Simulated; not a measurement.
# Bi2Te3: rigid cleavage

This session takes Bi2Te3 and sets out to open the crystal across a (0 0 1) plane.

Method: DFT PBE, scalar-relativistic, plane waves, PAW.

6 further runs of the same task are left out: 1 that didn't finish, 5 set aside as unsound or not needed. Runs told in other sessions of the task aren't counted.

## Step 1: The structure to begin with

It takes space group R-3m (No. 166, trigonal). Conventional cell: a = 4.447 Å, b = 4.447 Å, c = 32.169 Å, α = 90.00°, β = 90.00°, γ = 120.00°. Bi (site symmetry 3m) has 6 Te at 3.09 to 3.29 Å in its first shell of neighbours. Te (site symmetry -3m) has 6 Bi at 3.29 Å in its first shell of neighbours. Te (site symmetry 3m) has 3 Bi at 3.09 Å in its first shell of neighbours.

Structure file:

```xyz
15
Lattice="-4.4465 0.0000 0.0000 -2.2233 -3.8508 0.0000 0.0000 0.0000 32.1687" Properties=species:S:1:pos:R:3 pbc="T T T"
Bi   -4.4465   -2.5672   23.5005
Bi   -4.4465    0.0000   12.7776
Bi   -2.2233   -1.2836    2.0548
Bi   -4.4465   -2.5672   30.1139
Bi   -4.4465    0.0000   19.3910
Bi   -2.2233   -1.2836    8.6681
Te   -4.4465   -2.5672   10.7229
Te    0.0000    0.0000    0.0000
Te   -2.2233   -1.2836   21.4458
Te   -4.4465   -2.5672   17.6724
Te   -6.6698   -3.8508    6.9495
Te   -2.2233   -1.2836   28.3953
Te   -4.4465   -2.5672    3.7734
Te   -4.4465    0.0000   25.2192
Te   -2.2233   -1.2836   14.4963
```

It is built from the cell relaxed beforehand with the same method (36.72 Å³/atom).

## Step 2: Zero of energy

The cell is repeated 3 times, 15 atoms in all. The reference gives a free energy of -137202.5328 eV, pressure 0.00 GPa, largest force 0.004 eV/Å and gap on the mesh 0.55 eV. It was computed beforehand with the settings of the runs below.

## Step 3: Next: rigid cleavage

The cut lies on the cell's a–b face, a (0 0 1) plane of area 17.12 Å², between layers 3.18 Å apart (Te below, Te above); the cell is 32.2 Å thick. Vector c is lengthened by d along the normal with the atoms' Cartesian places fixed: one unrelaxed cut per cell.

## Step 4: d = 1.00 Å

Input file input.yaml:

```yaml
crystal:
  lattice:
    - [-4.4465493992, 0.0, 0.0]
    - [-2.2232746996, -3.8508247389, 0.0]
    - [0.0, 0.0, 33.1686732172]
  atoms:
    - { symbol: Bi, position: [0.6666666667, 0.6666666667, 0.5468902582] }
    - { symbol: Bi, position: [1.0, 0.0, 0.2236065682] }
    - { symbol: Bi, position: [0.3333333333, 0.3333333333, 0.8701739483] }
    - { symbol: Bi, position: [0.6666666667, 0.6666666667, 0.7462768304] }
    - { symbol: Bi, position: [1.0, 0.0, 0.4229931403] }
    - { symbol: Bi, position: [0.3333333333, 0.3333333333, 0.0997094503] }
    - { symbol: Te, position: [0.6666666667, 0.6666666667, 0.1616580092] }
    - { symbol: Te, position: [0.0, 0.0, 0.8082253894] }
    - { symbol: Te, position: [0.3333333333, 0.3333333333, 0.4849416993] }
    - { symbol: Te, position: [0.6666666667, 0.6666666667, 0.3711781563] }
    - { symbol: Te, position: [1.0, 1.0, 0.0478944662] }
    - { symbol: Te, position: [0.3333333333, 0.3333333333, 0.6944618464] }
    - { symbol: Te, position: [0.6666666667, 0.6666666667, 0.9219889323] }
    - { symbol: Te, position: [1.0, 0.0, 0.5987052423] }
    - { symbol: Te, position: [0.3333333333, 0.3333333333, 0.2754215522] }
basis:
  ecutwfc: 420
kpoints:
  mp_grid: { grid: [9, 9, 1] }
hamiltonian:
  xc: pbe
scf:
  occupations: { method: gaussian, width: 0.05 }
output:
  forces: true
  stress: true
  eigenvalues: true
```

Run with:

```
dft run input.yaml --threads 2 --pin off --max-ram 5120MiB --backend cpu --events-out ev --progress --plain --runs-dir out
```

Output (excerpt; [...] marks lines left out):

```text
Warning: RAYON_NUM_THREADS=2 ignored (pool sized by the plan → 2); use --threads N
[...]
Pseudopotentials: kind: paw
Pseudopotential: Bi, paw, valence charge 15, recommended cutoff 420 eV (normal), Bi.paw
Pseudopotential: Te, paw, valence charge 16, recommended cutoff 420 eV (normal), Te.paw
Functional definition: PBE
[...]
Crystal: 15 atoms, lattice volume = 567.943 Å³
Basis set: ecut = 420 eV, 11145 PW (Γ), exchange–correlation on 60×60×450 points (8 copies of the dense FFT grid, shifted against one another)
Bands: 141, of which v1, the nominal top of the filled ones, is band 117 counted from 1 (116 counted from 0)
Symmetry: 12 space group operations
[...]
E sigma→0 (E₀):  -137202.512417 eV
Fermi energy:    7.708121 eV
[...]
--- Forces (eV/Å), atoms counted from 1 ---
  atom   1  Bi     0.00000000    -0.00000000    -0.00013363
  atom   2  Bi    -0.00000000    -0.00000000    -0.00614638
  atom   3  Bi    -0.00000000    -0.00000000     0.05037115
  atom   4  Bi     0.00000000     0.00000000     0.00614638
  atom   5  Bi     0.00000000     0.00000000     0.00013363
  atom   6  Bi     0.00000000     0.00000000    -0.05037115
  atom   7  Te     0.00000000     0.00000000     0.00391971
  atom   8  Te    -0.00000000    -0.00000000    -0.00391971
[...]
--- Stress (GPa, compression-positive) ---
       -0.076014       0.000000       0.000000
        0.000000      -0.076014      -0.000000
        0.000000      -0.000000      -0.066498
  P = ⅓ Tr σ = -0.0728 GPa (-0.728 kbar)
--- Band table (eV; the first three rows and the last of 12) ---
[...]
```

Wall time 14 s (2 threads of AMD EPYC 9R45 (Zen 5), shared host); peak memory 1.5 GiB.

## Step 5: Point d = 3.00 Å

Input file input.yaml:

```yaml
crystal:
  lattice:
    - [-4.4465493992, 0.0, 0.0]
    - [-2.2232746996, -3.8508247389, 0.0]
    - [0.0, 0.0, 35.1686732172]
  atoms:
    - { symbol: Bi, position: [0.6666666667, 0.6666666667, 0.5157892693] }
    - { symbol: Bi, position: [1.0, 0.0, 0.2108903325] }
    - { symbol: Bi, position: [0.3333333333, 0.3333333333, 0.8206882061] }
    - { symbol: Bi, position: [0.6666666667, 0.6666666667, 0.7038369678] }
    - { symbol: Bi, position: [1.0, 0.0, 0.398938031] }
    - { symbol: Bi, position: [0.3333333333, 0.3333333333, 0.0940390942] }
    - { symbol: Te, position: [0.6666666667, 0.6666666667, 0.1524647133] }
    - { symbol: Te, position: [0.0, 0.0, 0.7622625869] }
    - { symbol: Te, position: [0.3333333333, 0.3333333333, 0.4573636501] }
    - { symbol: Te, position: [0.6666666667, 0.6666666667, 0.3500697025] }
    - { symbol: Te, position: [1.0, 1.0, 0.0451707657] }
    - { symbol: Te, position: [0.3333333333, 0.3333333333, 0.6549686393] }
    - { symbol: Te, position: [0.6666666667, 0.6666666667, 0.8695565345] }
    - { symbol: Te, position: [1.0, 0.0, 0.5646575977] }
    - { symbol: Te, position: [0.3333333333, 0.3333333333, 0.2597586609] }
basis:
  ecutwfc: 420
kpoints:
  mp_grid: { grid: [9, 9, 1] }
hamiltonian:
  xc: pbe
scf:
  occupations: { method: gaussian, width: 0.05 }
output:
  forces: true
  stress: true
  eigenvalues: true
```

Run with:

```
dft run input.yaml --threads 2 --pin off --max-ram 5120MiB --backend cpu --events-out ev --progress --plain --runs-dir out
```

Output (excerpt; [...] marks lines left out):

```text
[...]
SCF converged after 10 iterations
Free energy (F): -137202.494341 eV
[...]
E sigma→0 (E₀):  -137202.494341 eV
Fermi energy:    6.991612 eV
[...]
--- Forces (eV/Å), atoms counted from 1 ---
  atom   1  Bi     0.00000000     0.00000000    -0.00010651
  atom   2  Bi    -0.00000000     0.00000000    -0.00711370
  atom   3  Bi     0.00000000     0.00000000     0.05901166
[...]
  atom   5  Bi     0.00000000    -0.00000000     0.00010651
  atom   6  Bi    -0.00000000    -0.00000000    -0.05901166
  atom   7  Te     0.00000000     0.00000000     0.00507402
  atom   8  Te    -0.00000000     0.00000000    -0.00507402
[...]
--- Stress (GPa, compression-positive) ---
       -0.083568       0.000000       0.000000
        0.000000      -0.083568       0.000000
        0.000000       0.000000      -0.048316
  P = ⅓ Tr σ = -0.0718 GPa (-0.718 kbar)
--- Band table (eV; the first three rows and the last of 12) ---
[...]
```

It took 15 s on 2 threads of AMD EPYC 9R45 (Zen 5), shared host; peak memory 1.7 GiB.

## Step 6: Point d = 0.50 Å

Input file input.yaml:

```yaml
crystal:
  lattice:
    - [-4.4465493992, 0.0, 0.0]
    - [-2.2232746996, -3.8508247389, 0.0]
    - [0.0, 0.0, 32.6686732172]
  atoms:
    - { symbol: Bi, position: [0.6666666667, 0.6666666667, 0.5552605134] }
    - { symbol: Bi, position: [1.0, 0.0, 0.2270289075] }
    - { symbol: Bi, position: [0.3333333333, 0.3333333333, 0.8834921193] }
    - { symbol: Bi, position: [0.6666666667, 0.6666666667, 0.7576987334] }
    - { symbol: Bi, position: [1.0, 0.0, 0.4294671275] }
    - { symbol: Bi, position: [0.3333333333, 0.3333333333, 0.1012355216] }
    - { symbol: Te, position: [0.6666666667, 0.6666666667, 0.1641322145] }
    - { symbol: Te, position: [0.0, 0.0, 0.8205954263] }
    - { symbol: Te, position: [0.3333333333, 0.3333333333, 0.4923638204] }
    - { symbol: Te, position: [0.6666666667, 0.6666666667, 0.3768591057] }
    - { symbol: Te, position: [1.0, 1.0, 0.0486274998] }
    - { symbol: Te, position: [0.3333333333, 0.3333333333, 0.7050907116] }
    - { symbol: Te, position: [0.6666666667, 0.6666666667, 0.9361001411] }
    - { symbol: Te, position: [1.0, 0.0, 0.6078685352] }
    - { symbol: Te, position: [0.3333333333, 0.3333333333, 0.2796369293] }
basis:
  ecutwfc: 420
kpoints:
  mp_grid: { grid: [9, 9, 1] }
hamiltonian:
  xc: pbe
scf:
  occupations: { method: gaussian, width: 0.05 }
output:
  forces: true
  stress: true
  eigenvalues: true
```

Run with:

```
dft run input.yaml --threads 2 --pin off --max-ram 5120MiB --backend cpu --events-out ev --progress --plain --runs-dir out
```

Output (excerpt; [...] marks lines left out):

```text
[...]
SCF converged after 9 iterations
Free energy (F): -137202.523658 eV
[...]
E sigma→0 (E₀):  -137202.523658 eV
Fermi energy:    7.905149 eV
[...]
--- Forces (eV/Å), atoms counted from 1 ---
  atom   1  Bi     0.00000000     0.00000000    -0.00031643
  atom   2  Bi    -0.00000000     0.00000000    -0.00451831
  atom   3  Bi     0.00000000     0.00000000     0.03492889
[...]
  atom   5  Bi     0.00000000    -0.00000000     0.00031643
  atom   6  Bi    -0.00000000    -0.00000000    -0.03492889
  atom   7  Te     0.00000000    -0.00000000     0.00223683
  atom   8  Te     0.00000000     0.00000000    -0.00223683
[...]
--- Stress (GPa, compression-positive) ---
       -0.054664      -0.000000       0.000000
        0.000000      -0.054664      -0.000000
        0.000000      -0.000000      -0.062117
  P = ⅓ Tr σ = -0.0571 GPa (-0.571 kbar)
--- Band table (eV; the first three rows and the last of 12) ---
[...]
```

Run time: 13 s. Hardware: 2 threads of AMD EPYC 9R45 (Zen 5), shared host; peak memory 1.5 GiB.

## Step 7: Point d = 2.00 Å

Input file input.yaml:

```yaml
crystal:
  lattice:
    - [-4.4465493992, 0.0, 0.0]
    - [-2.2232746996, -3.8508247389, 0.0]
    - [0.0, 0.0, 34.1686732172]
  atoms:
    - { symbol: Bi, position: [0.6666666667, 0.6666666667, 0.5308846541] }
    - { symbol: Bi, position: [1.0, 0.0, 0.21706237] }
    - { symbol: Bi, position: [0.3333333333, 0.3333333333, 0.8447069381] }
    - { symbol: Bi, position: [0.6666666667, 0.6666666667, 0.7244358644] }
    - { symbol: Bi, position: [1.0, 0.0, 0.4106135803] }
    - { symbol: Bi, position: [0.3333333333, 0.3333333333, 0.0967912963] }
    - { symbol: Te, position: [0.6666666667, 0.6666666667, 0.1569268331] }
    - { symbol: Te, position: [0.0, 0.0, 0.7845714013] }
    - { symbol: Te, position: [0.3333333333, 0.3333333333, 0.4707491172] }
    - { symbol: Te, position: [0.6666666667, 0.6666666667, 0.3603150434] }
    - { symbol: Te, position: [1.0, 1.0, 0.0464927593] }
    - { symbol: Te, position: [0.3333333333, 0.3333333333, 0.6741373274] }
    - { symbol: Te, position: [0.6666666667, 0.6666666667, 0.8950054751] }
    - { symbol: Te, position: [1.0, 0.0, 0.5811831911] }
    - { symbol: Te, position: [0.3333333333, 0.3333333333, 0.267360907] }
basis:
  ecutwfc: 420
kpoints:
  mp_grid: { grid: [9, 9, 1] }
hamiltonian:
  xc: pbe
scf:
  occupations: { method: gaussian, width: 0.05 }
output:
  forces: true
  stress: true
  eigenvalues: true
```

Run with:

```
dft run input.yaml --threads 2 --pin off --max-ram 5120MiB --backend cpu --events-out ev --progress --plain --runs-dir out
```

Output (excerpt; [...] marks lines left out):

```text
Warning: RAYON_NUM_THREADS=2 ignored (pool sized by the plan → 2); use --threads N
[...]
Pseudopotentials: kind: paw
Pseudopotential: Bi, paw, valence charge 15, recommended cutoff 420 eV (normal), Bi.paw
Pseudopotential: Te, paw, valence charge 16, recommended cutoff 420 eV (normal), Te.paw
Functional definition: PBE
[...]
Crystal: 15 atoms, lattice volume = 585.066 Å³
[...]
  atom   5  Bi     0.00000000    -0.00000000     0.00008844
  atom   6  Bi    -0.00000000    -0.00000000    -0.05829006
  atom   7  Te     0.00000000     0.00000000     0.00494410
  atom   8  Te     0.00000000    -0.00000000    -0.00494410
[...]
--- Stress (GPa, compression-positive) ---
       -0.084475       0.000000       0.000000
        0.000000      -0.084475      -0.000000
        0.000000      -0.000000      -0.055703
  P = ⅓ Tr σ = -0.0749 GPa (-0.749 kbar)
--- Band table (eV; the first three rows and the last of 12) ---
[...]
```

Run time: 13 s. Hardware: 2 threads of AMD EPYC 9R45 (Zen 5), shared host; peak memory 1.6 GiB.

## Step 8: Changing settings: ecutwfc 550 eV, mp_grid.shift [0.5, 0.5, 0.0], scf.algorithm density_mixing

Edit input.yaml of step 7 so:

```diff
@@ -22,5 +22,5 @@
 basis:
-  ecutwfc: 420
+  ecutwfc: "550 eV"
 kpoints:
-  mp_grid: { grid: [9, 9, 1] }
+  mp_grid: { grid: [9, 9, 1], shift: [0.5, 0.5, 0.0] }
 hamiltonian:
@@ -29,5 +29,6 @@
   occupations: { method: gaussian, width: 0.05 }
+  algorithm: density_mixing
 output:
   forces: true
+  eigenvalues: true
   stress: true
-  eigenvalues: true
```

Run with:

```
dft run input.yaml --threads 2 --pin off --max-ram 5120MiB --backend cpu --events-out ev --progress --plain --runs-dir out
```

Output (excerpt; [...] marks lines left out):

```text
Warning: crystal.symmetry: narrowed to the stabiliser of the k-point mesh — unitary ops 12 → 4; excluded 8 operations that carry a point of the 9×9×1 mesh (shift [0.5, 0.5, 0]) off the mesh (the run samples exactly the mesh kpoints.mp_grid names, as under crystal.symmetry.detect: false, [...]
Warning: RAYON_NUM_THREADS=2 ignored (pool sized by the plan → 2); use --threads N
[...]
Pseudopotentials: kind: paw
Pseudopotential: Bi, paw, valence charge 15, recommended cutoff 420 eV (normal), Bi.paw
Pseudopotential: Te, paw, valence charge 16, recommended cutoff 420 eV (normal), Te.paw
[...]
  atom   2  Bi    -0.00043147    -0.00024911     0.00048814
  atom   3  Bi     0.00028546     0.00016481     0.05798840
  atom   4  Bi     0.00043147     0.00024911    -0.00048814
  atom   5  Bi    -0.00020747    -0.00011978    -0.00062142
  atom   6  Bi    -0.00028546    -0.00016481    -0.05798840
  atom   7  Te     0.00027543     0.00015902     0.00219287
  atom   8  Te    -0.00027543    -0.00015902    -0.00219287
[...]
--- Stress (GPa, compression-positive) ---
       -0.101825      -0.007570       0.001354
       -0.007570      -0.093084       0.000781
        0.001354       0.000781      -0.047959
  P = ⅓ Tr σ = -0.0810 GPa (-0.810 kbar)
--- Band table (eV; the first three rows and the last of 25) ---
[...]
```

Run time: 40 s. Hardware: 2 threads of AMD EPYC 9R45 (Zen 5), shared host; peak memory 2.9 GiB.

| run | ending | energy change | pressure (GPa) | gap (eV) | force (eV/Å) | cycles | time |
| --- | --- | --- | --- | --- | --- | --- | --- |
| step 7 | converged | 0 | -0.1 | 0.63 | 0.06 | 9 | 13 s |
| variant | converged | -1.6 meV/atom | -0.1 | 0.87 | 0.06 | 10 | 40 s |

Changing the cutoff, k-point mesh and solver moves the energy by -1.6 meV/atom, and the gap on the mesh goes from 0.63 to 0.87 eV. More than one kind of setting changed, and this run alone doesn't tell their shares apart. A gap read on a mesh depends on which points the mesh holds, and a coarse mesh shifts the density too. Cost: 10 SCF cycles against 9, 40 s against 13 s.

## Step 9: At d = 6.00 Å

Input file input.yaml:

```yaml
crystal:
  lattice:
    - [-4.4465493992, 0.0, 0.0]
    - [-2.2232746996, -3.8508247389, 0.0]
    - [0.0, 0.0, 38.1686732172]
  atoms:
    - { symbol: Bi, position: [0.6666666667, 0.6666666667, 0.4752490127] }
    - { symbol: Bi, position: [1.0, 0.0, 0.1943146713] }
    - { symbol: Bi, position: [0.3333333333, 0.3333333333, 0.7561833541] }
    - { symbol: Bi, position: [0.6666666667, 0.6666666667, 0.6485164464] }
    - { symbol: Bi, position: [1.0, 0.0, 0.367582105] }
    - { symbol: Bi, position: [0.3333333333, 0.3333333333, 0.0866477636] }
    - { symbol: Te, position: [0.6666666667, 0.6666666667, 0.1404812174] }
    - { symbol: Te, position: [0.0, 0.0, 0.7023499002] }
    - { symbol: Te, position: [0.3333333333, 0.3333333333, 0.4214155588] }
    - { symbol: Te, position: [0.6666666667, 0.6666666667, 0.3225547533] }
    - { symbol: Te, position: [1.0, 1.0, 0.0416204119] }
    - { symbol: Te, position: [0.3333333333, 0.3333333333, 0.6034890947] }
    - { symbol: Te, position: [0.6666666667, 0.6666666667, 0.8012107058] }
    - { symbol: Te, position: [1.0, 0.0, 0.5202763644] }
    - { symbol: Te, position: [0.3333333333, 0.3333333333, 0.239342023] }
basis:
  ecutwfc: 420
kpoints:
  mp_grid: { grid: [9, 9, 1] }
hamiltonian:
  xc: pbe
scf:
  occupations: { method: gaussian, width: 0.05 }
output:
  forces: true
  stress: true
  eigenvalues: true
```

Run with:

```
dft run input.yaml --threads 2 --pin off --max-ram 5120MiB --backend cpu --events-out ev --progress --plain --runs-dir out
```

Output (excerpt; [...] marks lines left out):

```text
[...]
SCF converged after 10 iterations
Free energy (F): -137202.491828 eV
[...]
E sigma→0 (E₀):  -137202.491828 eV
Fermi energy:    6.056913 eV
[...]
--- Forces (eV/Å), atoms counted from 1 ---
  atom   1  Bi     0.00000000     0.00000000    -0.00014805
  atom   2  Bi     0.00000000     0.00000000    -0.00714953
  atom   3  Bi     0.00000000     0.00000000     0.05870229
[...]
  atom   5  Bi     0.00000000    -0.00000000     0.00014805
  atom   6  Bi     0.00000000    -0.00000000    -0.05870229
  atom   7  Te    -0.00000000     0.00000000     0.00502661
  atom   8  Te     0.00000000    -0.00000000    -0.00502661
[...]
--- Stress (GPa, compression-positive) ---
       -0.077203       0.000000       0.000000
        0.000000      -0.077203      -0.000000
        0.000000       0.000000      -0.039751
  P = ⅓ Tr σ = -0.0647 GPa (-0.647 kbar)
--- Band table (eV; the first three rows and the last of 12) ---
[...]
```

It took 16 s on 2 threads of AMD EPYC 9R45 (Zen 5), shared host; peak memory 1.8 GiB.

## Step 10: Changing settings: ecutwfc 200 eV

Edit input.yaml of step 9 so:

```diff
@@ -22,3 +22,3 @@
 basis:
-  ecutwfc: 420
+  ecutwfc: "200 eV"
 kpoints:
@@ -31,3 +31,3 @@
   forces: true
+  eigenvalues: true
   stress: true
-  eigenvalues: true
```

Run with:

```
dft run input.yaml --threads 2 --pin off --max-ram 5120MiB --backend cpu --events-out ev --progress --plain --runs-dir out
```

Output (excerpt; [...] marks lines left out):

```text
Warning: basis.ecutwfc = 200 eV is below the records' recommended 420 eV, and the density's cutoff is lower with it unless basis.ecutrho_ratio is high enough to keep the records' density cutoff: compare with a run at a higher cutoff
Warning: RAYON_NUM_THREADS=2 ignored (pool sized by the plan → 2); use --threads N
[...]
Pseudopotentials: kind: paw
Pseudopotential: Bi, paw, valence charge 15, recommended cutoff 420 eV (normal), Bi.paw
Pseudopotential: Te, paw, valence charge 16, recommended cutoff 420 eV (normal), Te.paw
Functional definition: PBE
[...]
  atom   2  Bi    -0.00000000     0.00000000     0.01439785
  atom   3  Bi     0.00000000     0.00000000     0.07549223
  atom   4  Bi    -0.00000000    -0.00000000    -0.01439785
  atom   5  Bi    -0.00000000    -0.00000000    -0.02179678
  atom   6  Bi     0.00000000    -0.00000000    -0.07549223
  atom   7  Te     0.00000000     0.00000000     0.00305410
  atom   8  Te     0.00000000    -0.00000000    -0.00305410
[...]
--- Stress (GPa, compression-positive) ---
        0.852206       0.000000       0.000000
        0.000000       0.852206       0.000000
        0.000000      -0.000000       0.259612
  P = ⅓ Tr σ = 0.6547 GPa (6.547 kbar)
--- Band table (eV; the first three rows and the last of 12) ---
[...]
```

Run time: 6 s. Hardware: 2 threads of AMD EPYC 9R45 (Zen 5), shared host; peak memory 0.89 GiB.

| run | ending | energy change | pressure (GPa) | gap (eV) | force (eV/Å) | cycles | time |
| --- | --- | --- | --- | --- | --- | --- | --- |
| step 9 | converged | 0 | -0.1 | 0.63 | 0.06 | 10 | 16 s |
| variant | converged | +8.12 eV/atom | 0.7 | 0.70 | 0.08 | 11 | 6 s |

Changing the cutoff moves the energy by +8.12 eV/atom, and the pressure goes from -0.1 to 0.7 GPa and the gap on the mesh goes from 0.63 to 0.70 eV. The lower cutoff gives the higher energy: the smaller basis describes the state less well. The log warns that the cutoff is under what these potentials recommend, so the shift is basis error. Cost: 11 SCF cycles against 10, 6 s against 16 s. The variant is not converged in its settings.

(Part 1 of 3 ends here.)
